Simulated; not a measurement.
# CdH4OSSi: a spread of methods and bases

Aim: run CdH4OSSi under a spread of inputs, and see what each costs and gives.

The runs use an electronic-structure code, Gaussian basis; the settings change from run to run.

## Step 1: The molecule

The structure was relaxed beforehand with PBE0-D4 in a triple-zeta def2 set. Cd takes a core potential in def2 sets; no spin-orbit term is included.

SMILES `[SiH3][O][Cd][SH]`, 8 atoms, charge 0, spin multiplicity 1.

Atoms are counted from 1 here; the program's logs count them from 0.

Bond lengths: Si1–O2 1.622 Å, Si1–H5 1.496 Å, Si1–H6 1.492 Å, Si1–H7 1.489 Å, O2–Cd3 1.962 Å, Cd3–S4 2.313 Å, S4–H8 1.344 Å. Angles: O2–Si1–H5 112.1°, O2–Si1–H6 111.3°, O2–Si1–H7 110.2°, H5–Si1–H6 107.1°, H5–Si1–H7 107.8°, H6–Si1–H7 108.1°, Si1–O2–Cd3 136.9°, O2–Cd3–S4 176.8°, Cd3–S4–H8 93.4°.

Coordinates:

```
Si    0.10467    1.79423   -0.25608
O     0.60933    0.48666    0.56055
Cd    0.37897   -1.45768    0.43546
S     0.21451   -3.76316    0.35965
H    -0.40972    1.44328   -1.61656
H    -0.99983    2.49030    0.46533
H     1.22653    2.75860   -0.42779
H    -1.12443   -3.75222    0.47943
```

## Step 2: r2SCAN0/def2-TZVP

Options: charge -1, multiplicity 2, D4 dispersion, high accuracy, the search for lower states set to off.

File in.yaml:

```yaml
crystal:
  periodic: [false, false, false]
  atoms:
    - {symbol: Si, position_ang: [0.104666, 1.794228, -0.256084]}
    - {symbol: O, position_ang: [0.609330, 0.486663, 0.560554]}
    - {symbol: Cd, position_ang: [0.378973, -1.457676, 0.435460]}
    - {symbol: S, position_ang: [0.214512, -3.763158, 0.359652]}
    - {symbol: H, position_ang: [-0.409720, 1.443282, -1.616560]}
    - {symbol: H, position_ang: [-0.999833, 2.490298, 0.465329]}
    - {symbol: H, position_ang: [1.226526, 2.758595, -0.427795]}
    - {symbol: H, position_ang: [-1.124433, -3.752221, 0.479434]}
basis:
  gaussian: {orbitals: def2-TZVP}
total_charge: -1
magnetization: {spin_polarized: true, initial_magnetization: 1}
hamiltonian: {xc: {name: r2SCAN0}, dispersion: d4}
accuracy: high
scf: {lower_state_search: off}
output: {forces: true}
```

On the command line:

```
$ dft run in.yaml --threads 4 --pin off --events-out ev --progress --plain --max-ram 10444MiB
```

Standard output:

```text
Functional definition: r2SCAN0
  name "r2SCAN0"
  cite "Bursch, Neugebauer, Ehlert & Grimme, J. Chem. Phys. 156, 134105 (2022) doi:10.1063/5.0086040"
  cite "Furness, Kaplan, Ning, Perdew & Sun, J. Phys. Chem. Lett. 11, 8208 (2020) doi:10.1021/acs.jpclett.0c02405"
  cite "Furness, Kaplan, Ning, Perdew & Sun, J. Phys. Chem. Lett. 11, 9248 (2020) doi:10.1021/acs.jpclett.0c03077"
  parent r2scan
  parameter a = 0.25
  parameter k0 = 0.174
  parameter k1 = 0.065
  parameter a1 = 4.9479
  exchange = (1 - a)*r2scan_x(k0 = k0, k1 = k1, a1 = a1) + a*exact_x
  correlation = r2scan_c
these checks for a lower state are left out or cut short: stability, starts, cluster_reference, orbital_swaps, neighbouring_geometries, increment
3061 factors; integrals over basis functions are off by at most 3.4e-8 eV
mean field evaluation 1: about -25389.1055 eV, gradient 2.3e1 eV
mean field evaluation 2: about -25385.5877 eV, gradient 4.0e1 eV
mean field evaluation 4: about -25391.2537 eV, gradient 1.9e0 eV
mean field evaluation 8: about -25391.5399 eV, gradient 3.6e-1 eV
mean field evaluation 16: about -25391.5426 eV, gradient 1.5e-2 eV
mean field evaluation 32: about -25391.5427 eV, gradient 5.6e-5 eV
mean field -25391.54265472 eV, -933.1219815551 hartree, gradient 2.4e-8 eV, S^2 0.753667; 0 other end points of the search recorded, 0 dependent functions left out
the calculation of the forces begins
reference -25391.54265890 eV, -933.1219817088 hartree; 32, 31 occupied and 137, 138 virtual orbitals, 3061 factors
Total energy: -25391.60261356 eV, -933.1241850021 hartree
Atom 0 at     0.104666     1.794228    -0.256084 Å, force     0.414104    -1.386549     0.732121 eV/Å
Atom 1 at     0.609330     0.486663     0.560554 Å, force     0.255369     3.057928    -0.211570 eV/Å
Atom 2 at     0.378973    -1.457676     0.435460 Å, force    -0.671371    -0.195794    -0.236430 eV/Å
Atom 3 at     0.214512    -3.763158     0.359652 Å, force    -0.082557    -2.299637     0.027964 eV/Å
Atom 4 at    -0.409720     1.443282    -1.616560 Å, force    -0.027661     0.240624    -0.052289 eV/Å
Atom 5 at    -0.999833     2.490298     0.465329 Å, force    -0.039450     0.230197    -0.117619 eV/Å
Atom 6 at     1.226526     2.758595    -0.427795 Å, force    -0.068495     0.246297    -0.121985 eV/Å
Atom 7 at    -1.124433    -3.752221     0.479434 Å, force     0.220060     0.106934    -0.020192 eV/Å
Dipole moment:     0.073947    -0.004567     0.059836 e Å
Checks for a lower state left out: stability, starts, cluster_reference, orbital_swaps, neighbouring_geometries, increment
```

Wall time 36 s (4 threads of Arm Neoverse V2, shared host); peak memory 0.84 GiB.

Largest force 3.076 eV/Å, ⟨S²⟩ 0.754.

## Step 3: PBE0-DH/def2-SVP

Changes to in.yaml since step 2:

```diff
@@ -12,8 +12,3 @@
 basis:
-  gaussian: {orbitals: def2-TZVP}
-total_charge: -1
-magnetization: {spin_polarized: true, initial_magnetization: 1}
-hamiltonian: {xc: {name: r2SCAN0}, dispersion: d4}
-accuracy: high
-scf: {lower_state_search: off}
-output: {forces: true}
+  gaussian: {orbitals: def2-SVP}
+hamiltonian: {xc: {name: PBE0-DH}}
```

The command is unchanged.

Standard output:

```text
Functional definition: PBE0-DH
  name "PBE0-DH"
  cite "Brémond & Adamo, J. Chem. Phys. 135, 024106 (2011) doi:10.1063/1.3604569"
  cite "Perdew, Burke & Ernzerhof, Phys. Rev. Lett. 77, 3865 (1996) doi:10.1103/PhysRevLett.77.3865"
  parameter a = 1/2
  parameter c = 1/8
  exchange = (1 - a)*pbe_x + a*exact_x
  correlation = (1 - c)*pbe_c + c*(mp2_os + mp2_ss)
986 factors; integrals over basis functions are off by at most 1.1e-3 eV
mean field evaluation 1: about -25362.7203 eV, gradient 4.8e1 eV
mean field evaluation 2: about -25362.9290 eV, gradient 4.8e1 eV
mean field evaluation 4: about -25367.4095 eV, gradient 6.6e0 eV
mean field evaluation 8: about -25367.5287 eV, gradient 4.1e-1 eV
mean field evaluation 16: about -25367.5291 eV, gradient 6.6e-5 eV
mean field -25367.52910749 eV, -932.2394999714 hartree, gradient 5.4e-6 eV, S^2 0.000000; 0 other end points of the search recorded, 0 dependent functions left out
11 core orbitals not correlated, not the lowest: weight in the atoms' cores, before any rotation towards them, 1.000 or more for the frozen orbitals, at most 0.000 for the correlated occupied ones
reference -25367.52913032 eV, -932.2395008103 hartree; 20, 20 occupied and 70, 70 virtual orbitals, 986 factors
second order -26.12001361 eV of doubles, -0.00000000 eV of singles
Total energy: -25370.79413202 eV, -932.3594874097 hartree
```

It took 1.9 s on 4 threads of Arm Neoverse V2, shared host.

## Step 4: revPBE/def2-TZVP

This run has coordinates scaled by 1.25, D3(BJ) dispersion, the search for lower states set to light.

File in.yaml:

```yaml
crystal:
  periodic: [false, false, false]
  atoms:
    - {symbol: Si, position_ang: [0.130832, 2.242785, -0.320105]}
    - {symbol: O, position_ang: [0.761663, 0.608328, 0.700693]}
    - {symbol: Cd, position_ang: [0.473716, -1.822096, 0.544325]}
    - {symbol: S, position_ang: [0.268140, -4.703948, 0.449565]}
    - {symbol: H, position_ang: [-0.512150, 1.804102, -2.020699]}
    - {symbol: H, position_ang: [-1.249791, 3.112872, 0.581661]}
    - {symbol: H, position_ang: [1.533157, 3.448244, -0.534744]}
    - {symbol: H, position_ang: [-1.405541, -4.690276, 0.599293]}
basis:
  gaussian: {orbitals: def2-TZVP}
hamiltonian: {xc: {name: revPBE}, dispersion: d3bj}
scf: {lower_state_search: light}
output: {forces: true}
```

Launched as before.

Standard output:

```text
Functional definition: revPBE
  name "revPBE"
  cite "Zhang & Yang, Phys. Rev. Lett. 80, 890 (1998) doi:10.1103/PhysRevLett.80.890"
  cite "Perdew, Burke & Ernzerhof, Phys. Rev. Lett. 77, 3865 (1996) doi:10.1103/PhysRevLett.77.3865"
  parameter kappa = 1.245
  parameter beta = 0.06672455060314922
  exchange = pbe_x(kappa = kappa, mu = beta*pi^2/3)
  correlation = pbe_c(beta = beta)
1209 factors; their error is unknown
mean field evaluation 1: about -25371.0164 eV, gradient 8.0e1 eV
mean field evaluation 2: about -25177.6615 eV, gradient 2.0e2 eV
mean field evaluation 4: about -25377.6345 eV, gradient 4.9e1 eV
mean field evaluation 8: about -25385.2633 eV, gradient 2.0e0 eV
mean field evaluation 16: about -25385.2605 eV, gradient 1.1e-2 eV
mean field evaluation 32: about -25384.0786 eV, gradient 5.2e0 eV
mean field -25385.26047461 eV, -932.8911156944 hartree, gradient 3.6e-5 eV, S^2 0.000000; 2 other end points of the search recorded, 0 dependent functions left out
the calculation of the forces begins
reference -25385.26054134 eV, -932.8911181467 hartree; 31, 31 occupied and 138, 138 virtual orbitals, 1209 factors
Total energy: -25385.66916062 eV, -932.9061346284 hartree
Atom 0 at     0.130832     2.242785    -0.320105 Å, force     0.162548    -1.348603     0.370871 eV/Å
Atom 1 at     0.761663     0.608328     0.700693 Å, force    -1.231946     1.693322    -1.882972 eV/Å
Atom 2 at     0.473716    -1.822096     0.544325 Å, force    -0.134061     0.403081    -0.190164 eV/Å
Atom 3 at     0.268140    -4.703948     0.449565 Å, force    -3.352942     1.750729     0.386644 eV/Å
Atom 4 at    -0.512150     1.804102    -2.020699 Å, force     0.952325     0.630218     2.485796 eV/Å
Atom 5 at    -1.249791     3.112872     0.581661 Å, force     2.059481    -1.327161    -1.260875 eV/Å
Atom 6 at     1.533157     3.448244    -0.534744 Å, force    -2.013684    -1.876451     0.402920 eV/Å
Atom 7 at    -1.405541    -4.690276     0.599293 Å, force     3.558280     0.074865    -0.312220 eV/Å
Dipole moment:    -0.158743    -0.182751    -0.018236 e Å
```

Run time: 2 s. Hardware: 4 threads of Arm Neoverse V2, shared host.

Largest force 3.802 eV/Å, dipole 1.17 D.

## Step 5: LC-wPBE/def2-SVP

Set apart from the defaults: charge +1, multiplicity 2.

File in.yaml:

```yaml
crystal:
  periodic: [false, false, false]
  atoms:
    - {symbol: Si, position_ang: [0.104666, 1.794228, -0.256084]}
    - {symbol: O, position_ang: [0.609330, 0.486663, 0.560554]}
    - {symbol: Cd, position_ang: [0.378973, -1.457676, 0.435460]}
    - {symbol: S, position_ang: [0.214512, -3.763158, 0.359652]}
    - {symbol: H, position_ang: [-0.409720, 1.443282, -1.616560]}
    - {symbol: H, position_ang: [-0.999833, 2.490298, 0.465329]}
    - {symbol: H, position_ang: [1.226526, 2.758595, -0.427795]}
    - {symbol: H, position_ang: [-1.124433, -3.752221, 0.479434]}
basis:
  gaussian: {orbitals: def2-SVP}
total_charge: 1
magnetization: {spin_polarized: true, initial_magnetization: 1}
hamiltonian: {xc: {name: LC-wPBE}}
```

The command is unchanged.

Standard output:

```text
Functional definition: LC-wPBE
  name "LC-wPBE"
  cite "Vydrov & Scuseria, J. Chem. Phys. 125, 234109 (2006) doi:10.1063/1.2409292"
  cite "Heyd & Scuseria, J. Chem. Phys. 120, 7274 (2004) doi:10.1063/1.1668634"
  cite "Ernzerhof & Perdew, J. Chem. Phys. 109, 3313 (1998) doi:10.1063/1.476928"
  cite "Perdew, Burke & Ernzerhof, Phys. Rev. Lett. 77, 3865 (1996) doi:10.1103/PhysRevLett.77.3865"
  parent pbe
  parameter omega = 0.4/bohr
  exchange = pbe_x_sr(omega) + exact_x_lr(omega)
  correlation = pbe_c
1084 factors; their error is unknown
351 factors; integrals over basis functions are off by at most 4.9e-5 eV
mean field evaluation 1: about -25355.4897 eV, gradient 5.5e1 eV
mean field evaluation 2: about -25282.4767 eV, gradient 1.3e2 eV
mean field evaluation 4: about -25367.3737 eV, gradient 4.1e0 eV
mean field evaluation 8: about -25367.4494 eV, gradient 1.3e-1 eV
mean field evaluation 16: about -25367.3908 eV, gradient 1.5e-3 eV
mean field -25367.39078699 eV, -932.2344167869 hartree, gradient 6.2e-5 eV, S^2 0.754629; 2 other end points of the search recorded, 0 dependent functions left out
reference -25367.39078700 eV, -932.2344167872 hartree; 31, 30 occupied and 70, 71 virtual orbitals, 1084 factors
Total energy: -25367.39078700 eV, -932.2344167872 hartree
```

Run time: 2.9 s. Hardware: 4 threads of Arm Neoverse V2, shared host; peak memory 0.26 GiB.

⟨S²⟩ 0.755.

(Part 1 of 2 ends here.)
